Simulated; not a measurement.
# CH₇GaOSi: single points with varied inputs

Aim: run CH₇GaOSi under a spread of inputs, and see what each costs and gives.

The runs use an electronic-structure code, Gaussian basis; the settings change from run to run.

## (1) The relaxed structure

An earlier PBE0-D4 in a triple-zeta def2 set relaxation fixed the geometry.

SMILES `C[SiH2][O][GaH2]`, 11 atoms, charge 0, spin multiplicity 1.

Atoms are counted from 1 here; the program's logs count them from 0.

Bond lengths: C1–Si2 1.867 Å, C1–H5 1.094 Å, C1–H6 1.093 Å, C1–H7 1.093 Å, Si2–O3 1.632 Å, Si2–H8 1.491 Å, Si2–H9 1.490 Å, O3–Ga4 1.780 Å, Ga4–H10 1.562 Å, Ga4–H11 1.556 Å. Angles: Si2–C1–H5 109.9°, Si2–C1–H6 111.5°, Si2–C1–H7 111.5°, H5–C1–H6 107.8°, H5–C1–H7 107.8°, H6–C1–H7 108.1°, C1–Si2–O3 112.8°, C1–Si2–H8 109.1°, C1–Si2–H9 109.2°, O3–Si2–H8 108.8°, O3–Si2–H9 108.7°, H8–Si2–H9 108.1°, Si2–O3–Ga4 141.7°, O3–Ga4–H10 116.6°, O3–Ga4–H11 114.1°, H10–Ga4–H11 129.4°.

## (2) PBE0-DH/aug-pcseg-2

This run has atoms shaken by 0.03 Å.

in.yaml

```yaml
crystal:
  periodic: [false, false, false]
  atoms:
    - {symbol: C, position_ang: [-0.368846, 1.484481, -0.561140]}
    - {symbol: Si, position_ang: [-0.482433, 0.425735, 0.962725]}
    - {symbol: O, position_ang: [0.083833, -1.116735, 0.823551]}
    - {symbol: Ga, position_ang: [0.851845, -2.153336, -0.413131]}
    - {symbol: H, position_ang: [-0.737138, 2.477626, -0.316353]}
    - {symbol: H, position_ang: [-0.840988, 1.008991, -1.454333]}
    - {symbol: H, position_ang: [0.756705, 1.547838, -0.926755]}
    - {symbol: H, position_ang: [-1.901063, 0.392278, 1.364118]}
    - {symbol: H, position_ang: [0.301598, 1.064690, 2.023010]}
    - {symbol: H, position_ang: [1.106563, -1.559100, -1.791286]}
    - {symbol: H, position_ang: [1.201495, -3.561771, 0.155696]}
basis:
  gaussian: {orbitals: aug-pcseg-2}
hamiltonian: {xc: {name: PBE0-DH}}
output: {forces: true}
```

Run with:

```sh
dft run in.yaml --threads 4 --pin off --events-out ev --progress --plain --max-ram 10444MiB
```

What it wrote, shortened:

```text
Functional definition: PBE0-DH
  name "PBE0-DH"
  cite "Brémond & Adamo, J. Chem. Phys. 135, 024106 (2011) doi:10.1063/1.3604569"
  cite "Perdew, Burke & Ernzerhof, Phys. Rev. Lett. 77, 3865 (1996) doi:10.1103/PhysRevLett.77.3865"
[...]
2206 factors; integrals over basis functions are off by at most 1.0e-3 eV
[...]
mean field -63437.31063738 eV, -2331.2781665700 hartree, gradient 3.6e-6 eV, S^2 0.000000; 0 other end points of the search recorded, 0 dependent functions left out
16 core orbitals not correlated: weight in the atoms' cores, before any rotation towards them, 1.000 or more for the frozen orbitals, at most 0.000 for the correlated occupied ones
reference -63437.31067243 eV, -2331.2781678583 hartree; 17, 17 occupied and 329, 329 virtual orbitals, 2206 factors
second order -24.05970498 eV of doubles, -0.00000000 eV of singles
[...]
Total energy: -63440.31813555 eV, -2331.3886900895 hartree
Atom 0 at    -0.368846     1.484481    -0.561140 Å, force     2.498139    -0.922961    -1.600233 eV/Å
Atom 1 at    -0.482433     0.425735     0.962725 Å, force     0.223888    -0.722022    -0.100049 eV/Å
Atom 2 at     0.083833    -1.116735     0.823551 Å, force    -0.177429     0.545926    -0.425144 eV/Å
Atom 3 at     0.851845    -2.153336    -0.413131 Å, force    -0.105529    -0.204595     0.844074 eV/Å
Atom 4 at    -0.737138     2.477626    -0.316353 Å, force    -0.059535     0.010562    -0.388673 eV/Å
Atom 5 at    -0.840988     1.008991    -1.454333 Å, force    -0.149127     0.680981     0.843942 eV/Å
Atom 6 at     0.756705     1.547838    -0.926755 Å, force    -2.192185     0.171498     1.025068 eV/Å
Atom 7 at    -1.901063     0.392278     1.364118 Å, force    -0.160837    -0.078427     0.099526 eV/Å
Atom 8 at     0.301598     1.064690     2.023010 Å, force     0.119048     0.215867     0.273204 eV/Å
Atom 9 at     1.106563    -1.559100    -1.791286 Å, force     0.040123     0.196619    -0.440472 eV/Å
Atom 10 at     1.201495    -3.561771     0.155696 Å, force    -0.036557     0.106553    -0.131241 eV/Å
Dipole moment:     0.120404    -0.057378    -0.363853 e Å
```

It took 46 s on 4 threads of Arm Neoverse V1, shared host; peak memory 1.9 GiB.

Largest force 3.107 eV/Å, dipole 1.86 D.

## (3) PBE0/6-31G

in.yaml

```yaml
crystal:
  periodic: [false, false, false]
  atoms:
    - {symbol: C, position_ang: [-0.313320, 1.454655, -0.565067]}
    - {symbol: Si, position_ang: [-0.474825, 0.432215, 0.988375]}
    - {symbol: O, position_ang: [0.106637, -1.082935, 0.811813]}
    - {symbol: Ga, position_ang: [0.869016, -2.155471, -0.387256]}
    - {symbol: H, position_ang: [-0.717934, 2.456772, -0.395100]}
    - {symbol: H, position_ang: [-0.863726, 1.008502, -1.397502]}
    - {symbol: H, position_ang: [0.731570, 1.562517, -0.867445]}
    - {symbol: H, position_ang: [-1.912520, 0.351860, 1.373528]}
    - {symbol: H, position_ang: [0.264834, 1.103154, 2.094860]}
    - {symbol: H, position_ang: [1.126063, -1.548575, -1.803102]}
    - {symbol: H, position_ang: [1.184195, -3.582704, 0.146896]}
basis:
  gaussian: {orbitals: 6-31G}
hamiltonian: {xc: {name: PBE0}}
output: {forces: true}
```

Same command.

What it wrote, shortened:

```text
Functional definition: PBE0
  name "PBE0"
  cite "Adamo & Barone, J. Chem. Phys. 110, 6158 (1999) doi:10.1063/1.478522"
  cite "Perdew, Burke & Ernzerhof, Phys. Rev. Lett. 77, 3865 (1996) doi:10.1103/PhysRevLett.77.3865"
  parent pbe
[...]
821 factors; integrals over basis functions are off by at most 5.6e-4 eV
[...]
mean field -63429.67682391 eV, -2330.9976290995 hartree, gradient 1.4e-5 eV, S^2 0.000000; 0 other end points of the search recorded, 0 dependent functions left out
[...]
reference -63429.67686197 eV, -2330.9976304983 hartree; 33, 33 occupied and 41, 41 virtual orbitals, 821 factors
Total energy: -63429.67686197 eV, -2330.9976304983 hartree
Atom 0 at    -0.313320     1.454655    -0.565067 Å, force     0.029081     0.365950    -0.474412 eV/Å
Atom 1 at    -0.474825     0.432215     0.988375 Å, force    -0.904519     1.884643     0.770550 eV/Å
Atom 2 at     0.106637    -1.082935     0.811813 Å, force     1.140313    -2.531643    -0.813967 eV/Å
Atom 3 at     0.869016    -2.155471    -0.387256 Å, force    -0.144729     0.000880     0.445488 eV/Å
Atom 4 at    -0.717934     2.456772    -0.395100 Å, force    -0.022700     0.072155    -0.005396 eV/Å
Atom 5 at    -0.863726     1.008502    -1.397502 Å, force    -0.021865    -0.012598    -0.069858 eV/Å
Atom 6 at     0.731570     1.562517    -0.867445 Å, force     0.059266     0.014906    -0.042799 eV/Å
Atom 7 at    -1.912520     0.351860     1.373528 Å, force    -0.333487     0.022363     0.070235 eV/Å
Atom 8 at     0.264834     1.103154     2.094860 Å, force     0.158899     0.192786     0.233732 eV/Å
Atom 9 at     1.126063    -1.548575    -1.803102 Å, force     0.014236     0.010529    -0.055961 eV/Å
Atom 10 at     1.184195    -3.582704     0.146896 Å, force     0.025505    -0.019971    -0.057612 eV/Å
Dipole moment:     0.104268     0.052876    -0.373765 e Å
```

It took 1.5 s on 4 threads of Arm Neoverse V1, shared host.

Largest force 2.893 eV/Å, dipole 1.88 D.

## (4) BHLYP/def2-mTZVP

Options: atoms shaken by 0.15 Å, D3(BJ) dispersion.

in.yaml

```yaml
crystal:
  periodic: [false, false, false]
  atoms:
    - {symbol: C, position_ang: [-0.410777, 1.566617, -0.827314]}
    - {symbol: Si, position_ang: [-0.336279, 0.429033, 1.180372]}
    - {symbol: O, position_ang: [0.158831, -0.776476, 0.898296]}
    - {symbol: Ga, position_ang: [0.886188, -2.288020, -0.330840]}
    - {symbol: H, position_ang: [-0.520180, 2.692393, -0.590510]}
    - {symbol: H, position_ang: [-0.887228, 0.931514, -1.330243]}
    - {symbol: H, position_ang: [0.585943, 1.388348, -0.792874]}
    - {symbol: H, position_ang: [-2.368252, 0.284421, 1.393448]}
    - {symbol: H, position_ang: [0.645184, 0.793200, 2.289209]}
    - {symbol: H, position_ang: [1.158826, -1.454101, -1.968919]}
    - {symbol: H, position_ang: [1.250817, -3.632131, 0.217243]}
basis:
  gaussian: {orbitals: def2-mTZVP}
hamiltonian: {xc: {name: BHLYP}, dispersion: d3bj}
output: {forces: true}
```

Same command.

What it wrote, shortened:

```text
Functional definition: BHLYP
  name "BHLYP"
  cite "Becke, J. Chem. Phys. 98, 1372 (1993) doi:10.1063/1.464304"
  cite "Becke, Phys. Rev. A 38, 3098 (1988) doi:10.1103/PhysRevA.38.3098"
  cite "Lee, Yang & Parr, Phys. Rev. B 37, 785 (1988) doi:10.1103/PhysRevB.37.785"
[...]
1152 factors; integrals over basis functions are off by at most 1.1e-3 eV
[...]
mean field -63446.48631502 eV, -2331.6153665041 hartree, gradient 2.1e-5 eV, S^2 0.000000; 0 other end points of the search recorded, 0 dependent functions left out
[...]
reference -63446.48652640 eV, -2331.6153742721 hartree; 33, 33 occupied and 89, 89 virtual orbitals, 1152 factors
Total energy: -63446.84288521 eV, -2331.6284702166 hartree
Atom 0 at    -0.410777     1.566617    -0.827314 Å, force     3.001347     5.797729     9.048914 eV/Å
Atom 1 at    -0.336279     0.429033     1.180372 Å, force   -10.859722    20.440986     2.800315 eV/Å
Atom 2 at     0.158831    -0.776476     0.898296 Å, force     9.219542   -23.499800    -7.071255 eV/Å
Atom 3 at     0.886188    -2.288020    -0.330840 Å, force    -0.669844     4.431515    -1.101105 eV/Å
Atom 4 at    -0.520180     2.692393    -0.590510 Å, force    -0.779688    -2.343083    -1.240234 eV/Å
Atom 5 at    -0.887228     0.931514    -1.330243 Å, force    -4.474635    -4.013441    -4.366319 eV/Å
Atom 6 at     0.585943     1.388348    -0.792874 Å, force     3.139993    -0.313366    -1.120960 eV/Å
Atom 7 at    -2.368252     0.284421     1.393448 Å, force     2.926030     0.320438     0.292508 eV/Å
Atom 8 at     0.645184     0.793200     2.289209 Å, force    -1.049147     1.156299    -0.078074 eV/Å
Atom 9 at     1.158826    -1.454101    -1.968919 Å, force    -0.454058    -1.294329     2.330272 eV/Å
Atom 10 at     1.250817    -3.632131     0.217243 Å, force     0.000182    -0.682949     0.505937 eV/Å
Dipole moment:     0.729758    -1.004386    -0.324457 e Å
```

Run time: 2.1 s. Hardware: 4 threads of Arm Neoverse V1, shared host; peak memory 0.27 GiB.

Largest force 26.215 eV/Å, dipole 6.16 D.

## (5) r2SCAN50/cc-pVTZ

Options: atoms shaken by 0.03 Å, D3(BJ) with three-body dispersion.

in.yaml

```yaml
crystal:
  periodic: [false, false, false]
  atoms:
    - {symbol: C, position_ang: [-0.315685, 1.465931, -0.531193]}
    - {symbol: Si, position_ang: [-0.487840, 0.402862, 0.959683]}
    - {symbol: O, position_ang: [0.075571, -1.064345, 0.819051]}
    - {symbol: Ga, position_ang: [0.856319, -2.166842, -0.408736]}
    - {symbol: H, position_ang: [-0.789135, 2.390940, -0.401301]}
    - {symbol: H, position_ang: [-0.919959, 0.985565, -1.442135]}
    - {symbol: H, position_ang: [0.691390, 1.561210, -0.900418]}
    - {symbol: H, position_ang: [-1.875684, 0.414447, 1.344985]}
    - {symbol: H, position_ang: [0.287338, 1.088269, 2.054942]}
    - {symbol: H, position_ang: [1.074519, -1.591244, -1.788649]}
    - {symbol: H, position_ang: [1.183734, -3.589302, 0.158469]}
basis:
  gaussian: {orbitals: cc-pVTZ}
hamiltonian: {xc: {name: r2SCAN50}, dispersion: d3bjatm}
output: {forces: true}
```

Same command.

What it wrote, shortened:

```text
Functional definition: r2SCAN50
  name "r2SCAN50"
  cite "Bursch, Neugebauer, Ehlert & Grimme, J. Chem. Phys. 156, 134105 (2022) doi:10.1063/5.0086040"
  cite "Furness, Kaplan, Ning, Perdew & Sun, J. Phys. Chem. Lett. 11, 8208 (2020) doi:10.1021/acs.jpclett.0c02405"
  cite "Furness, Kaplan, Ning, Perdew & Sun, J. Phys. Chem. Lett. 11, 9248 (2020) doi:10.1021/acs.jpclett.0c03077"
  parent r2scan
[...]
1557 factors; their error is unknown
[...]
mean field -63452.91313403 eV, -2331.8515477463 hartree, gradient 4.0e-5 eV, S^2 0.000000; 0 other end points of the search recorded, 0 dependent functions left out
[...]
reference -63452.91314353 eV, -2331.8515480955 hartree; 33, 33 occupied and 202, 202 virtual orbitals, 1557 factors
Total energy: -63452.99417194 eV, -2331.8545258345 hartree
Atom 0 at    -0.315685     1.465931    -0.531193 Å, force    -1.229569    -2.453581    -2.955600 eV/Å
Atom 1 at    -0.487840     0.402862     0.959683 Å, force     0.619918     1.702823     0.835474 eV/Å
Atom 2 at     0.075571    -1.064345     0.819051 Å, force     1.030571    -2.280364    -1.297250 eV/Å
Atom 3 at     0.856319    -2.166842    -0.408736 Å, force    -0.597741     0.186957     1.584281 eV/Å
Atom 4 at    -0.789135     2.390940    -0.401301 Å, force    -0.299224     1.367885     0.308786 eV/Å
Atom 5 at    -0.919959     0.985565    -1.442135 Å, force     1.334276     0.901521     2.045893 eV/Å
Atom 6 at     0.691390     1.561210    -0.900418 Å, force     0.193182     0.261651     0.102966 eV/Å
Atom 7 at    -1.875684     0.414447     1.344985 Å, force    -0.819744    -0.127459     0.198798 eV/Å
Atom 8 at     0.287338     1.088269     2.054942 Å, force    -0.240114    -0.159164    -0.185210 eV/Å
Atom 9 at     1.074519    -1.591244    -1.788649 Å, force     0.082395     0.246444    -0.507008 eV/Å
Atom 10 at     1.183734    -3.589302     0.158469 Å, force    -0.073950     0.353287    -0.131130 eV/Å
Dipole moment:     0.160463    -0.202940    -0.425557 e Å
```

Run time: 7.5 s. Hardware: 4 threads of Arm Neoverse V1, shared host; peak memory 0.75 GiB.

Largest force 4.033 eV/Å, dipole 2.39 D.

## (6) LC-wPBE/def2-TZVP

This run has charge +1, multiplicity 2, coordinates scaled by 0.92, the search for lower states set to full.

in.yaml

```yaml
crystal:
  periodic: [false, false, false]
  atoms:
    - {symbol: C, position_ang: [-0.288255, 1.338282, -0.519862]}
    - {symbol: Si, position_ang: [-0.436839, 0.397638, 0.909305]}
    - {symbol: O, position_ang: [0.098106, -0.996300, 0.746868]}
    - {symbol: Ga, position_ang: [0.799495, -1.983033, -0.356275]}
    - {symbol: H, position_ang: [-0.660499, 2.260230, -0.363492]}
    - {symbol: H, position_ang: [-0.794628, 0.927822, -1.285702]}
    - {symbol: H, position_ang: [0.673044, 1.437515, -0.798050]}
    - {symbol: H, position_ang: [-1.759518, 0.323711, 1.263646]}
    - {symbol: H, position_ang: [0.243647, 1.014901, 1.927271]}
    - {symbol: H, position_ang: [1.035978, -1.424689, -1.658854]}
    - {symbol: H, position_ang: [1.089459, -3.296087, 0.135145]}
basis:
  gaussian: {orbitals: def2-TZVP}
total_charge: 1
magnetization: {spin_polarized: true, initial_magnetization: 1}
hamiltonian: {xc: {name: LC-wPBE}}
scf: {lower_state_search: full}
output: {forces: true}
```

Same command.

What it wrote, shortened:

```text
Functional definition: LC-wPBE
  name "LC-wPBE"
  cite "Vydrov & Scuseria, J. Chem. Phys. 125, 234109 (2006) doi:10.1063/1.2409292"
  cite "Heyd & Scuseria, J. Chem. Phys. 120, 7274 (2004) doi:10.1063/1.1668634"
  cite "Ernzerhof & Perdew, J. Chem. Phys. 109, 3313 (1998) doi:10.1063/1.476928"
  cite "Perdew, Burke & Ernzerhof, Phys. Rev. Lett. 77, 3865 (1996) doi:10.1103/PhysRevLett.77.3865"
  parent pbe
[...]
1259 factors; their error is unknown
446 factors; integrals over basis functions are off by at most 1.7e-5 eV
[...]
mean field -63433.54749566 eV, -2331.1398736628 hartree, gradient 1.1e-6 eV, S^2 0.760165; 9 other end points of the search recorded, 0 dependent functions left out
[...]
reference -63433.54749567 eV, -2331.1398736631 hartree; 33, 32 occupied and 156, 157 virtual orbitals, 1259 factors
Total energy: -63433.54749567 eV, -2331.1398736631 hartree
[...]
Atom 1 at    -0.436839     0.397638     0.909305 Å, force    -2.324504     2.829596     4.063635 eV/Å
Atom 2 at     0.098106    -0.996300     0.746868 Å, force     0.214496    -1.829571     1.298812 eV/Å
Atom 3 at     0.799495    -1.983033    -0.356275 Å, force     1.830664    -3.427297    -1.984576 eV/Å
Atom 4 at    -0.660499     2.260230    -0.363492 Å, force    -1.530515     3.298599     1.160025 eV/Å
Atom 5 at    -0.794628     0.927822    -1.285702 Å, force    -2.054563    -1.832689    -2.653819 eV/Å
Atom 6 at     0.673044     1.437515    -0.798050 Å, force     3.751062     0.183119    -0.725806 eV/Å
Atom 7 at    -1.759518     0.323711     1.263646 Å, force    -2.727253    -0.154379     0.330123 eV/Å
Atom 8 at     0.243647     1.014901     1.927271 Å, force     1.621433     1.347651     1.771665 eV/Å
Atom 9 at     1.035978    -1.424689    -1.658854 Å, force     0.250445     1.136058    -1.949287 eV/Å
Atom 10 at     1.089459    -3.296087     0.135145 Å, force     0.502695    -2.060023     0.623193 eV/Å
Dipole moment:    -0.081110     0.487522    -0.262950 e Å
```

Run time: 31 s. Hardware: 4 threads of Arm Neoverse V1, shared host; peak memory 0.85 GiB.

Largest force 5.470 eV/Å, ⟨S²⟩ 0.760.

## (7) SPW92/def2-SVPD

Set apart from the defaults: multiplicity 3, restricted open-shell orbitals, a point charge of 2.00 e beside it, relativity set to scalar.

in.yaml

```yaml
crystal:
  periodic: [false, false, false]
  atoms:
    - {symbol: C, position_ang: [-0.313320, 1.454655, -0.565067]}
    - {symbol: Si, position_ang: [-0.474825, 0.432215, 0.988375]}
    - {symbol: O, position_ang: [0.106637, -1.082935, 0.811813]}
    - {symbol: Ga, position_ang: [0.869016, -2.155471, -0.387256]}
    - {symbol: H, position_ang: [-0.717934, 2.456772, -0.395100]}
    - {symbol: H, position_ang: [-0.863726, 1.008502, -1.397502]}
    - {symbol: H, position_ang: [0.731570, 1.562517, -0.867445]}
    - {symbol: H, position_ang: [-1.912520, 0.351860, 1.373528]}
    - {symbol: H, position_ang: [0.264834, 1.103154, 2.094860]}
    - {symbol: H, position_ang: [1.126063, -1.548575, -1.803102]}
    - {symbol: H, position_ang: [1.184195, -3.582704, 0.146896]}
basis:
  gaussian: {orbitals: def2-SVPD, point_charges: [{charge: 2.00, position_ang: [3.964, 0.638, 0.371]}]}
magnetization: {spin_polarized: false, initial_magnetization: 2}
hamiltonian: {xc: {name: SPW92}, pseudopotentials: {relativity: scalar}}
```

Same command.

What it wrote:

```text
Functional definition: SPW92
  name "SPW92"
  cite "Dirac, Proc. Camb. Phil. Soc. 26, 376 (1930) doi:10.1017/S0305004100016108"
  cite "Slater, Phys. Rev. 81, 385 (1951) doi:10.1103/PhysRev.81.385"
  cite "Perdew & Wang, Phys. Rev. B 45, 13244 (1992) doi:10.1103/PhysRevB.45.13244"
  exchange = slater_x
  correlation = pw_c
1445 factors; their error is unknown
mean field evaluation 1: about -63710.9186 eV, gradient 9.0e1 eV
mean field evaluation 2: about -63490.9154 eV, gradient 2.4e2 eV
mean field evaluation 4: about -63724.7202 eV, gradient 3.6e1 eV
mean field evaluation 8: about -63728.7080 eV, gradient 6.6e0 eV
mean field evaluation 16: about -63728.8439 eV, gradient 1.6e0 eV
mean field evaluation 32: about -63728.7953 eV, gradient 3.2e-3 eV
mean field evaluation 64: about -63728.7732 eV, gradient 1.2e0 eV
mean field -63728.79534944 eV, -2341.9900321631 hartree, gradient 1.5e-5 eV, S^2 2.000000; 5 other end points of the search recorded, 0 dependent functions left out
reference -63728.79541596 eV, -2341.9900346074 hartree; 34, 32 occupied and 127, 129 virtual orbitals, 1445 factors
Total energy: -63728.79541596 eV, -2341.9900346074 hartree
Relativity: scalar
```

It took 5.5 s on 4 threads of Arm Neoverse V1, shared host; peak memory 0.34 GiB.

## (8) wPBEh/aug-pcseg-2

Set apart from the defaults: charge -1, multiplicity 2, atoms shaken by 0.15 Å.

in.yaml

```yaml
crystal:
  periodic: [false, false, false]
  atoms:
    - {symbol: C, position_ang: [-0.273250, 1.682207, -0.868711]}
    - {symbol: Si, position_ang: [-0.734473, 0.610898, 1.012829]}
    - {symbol: O, position_ang: [0.068476, -0.846067, 0.738508]}
    - {symbol: Ga, position_ang: [0.855509, -1.855801, -0.474904]}
    - {symbol: H, position_ang: [-0.580165, 2.330320, -0.376419]}
    - {symbol: H, position_ang: [-1.008418, 0.983553, -1.078788]}
    - {symbol: H, position_ang: [0.813045, 1.292360, -0.916744]}
    - {symbol: H, position_ang: [-1.846700, 0.270122, 1.223745]}
    - {symbol: H, position_ang: [0.356017, 0.972395, 2.244368]}
    - {symbol: H, position_ang: [1.125013, -1.891795, -1.922989]}
    - {symbol: H, position_ang: [1.469390, -3.540726, 0.258279]}
basis:
  gaussian: {orbitals: aug-pcseg-2}
total_charge: -1
magnetization: {spin_polarized: true, initial_magnetization: 1}
hamiltonian: {xc: {name: wPBEh}}
```

Same command.

What it wrote, shortened:

```text
Functional definition: wPBEh
  name "wPBEh"
  cite "Heyd, Scuseria & Ernzerhof, J. Chem. Phys. 118, 8207 (2003) doi:10.1063/1.1564060"
  cite "Krukau, Vydrov, Izmaylov & Scuseria, J. Chem. Phys. 125, 224106 (2006) doi:10.1063/1.2404663"
  cite "Heyd & Scuseria, J. Chem. Phys. 120, 7274 (2004) doi:10.1063/1.1668634"
  cite "Ernzerhof & Perdew, J. Chem. Phys. 109, 3313 (1998) doi:10.1063/1.476928"
  cite "Perdew, Burke & Ernzerhof, Phys. Rev. Lett. 77, 3865 (1996) doi:10.1103/PhysRevLett.77.3865"
  parent pbe
[...]
1646 factors; their error is unknown
206 factors; integrals over basis functions are off by at most 3.0e-6 eV
[...]
mean field -63439.01531519 eV, -2331.3408123241 hartree, gradient 1.0e-5 eV, S^2 0.752342; 10 other end points of the search recorded, 0 dependent functions left out
reference -63439.01538967 eV, -2331.3408150613 hartree; 34, 33 occupied and 328, 329 virtual orbitals, 1646 factors
Total energy: -63439.01538967 eV, -2331.3408150613 hartree
```

Run time: 1.8 min. Hardware: 4 threads of Arm Neoverse V1, shared host; peak memory 2.6 GiB.

⟨S²⟩ 0.752.

(Continued in part 2 of 2.)
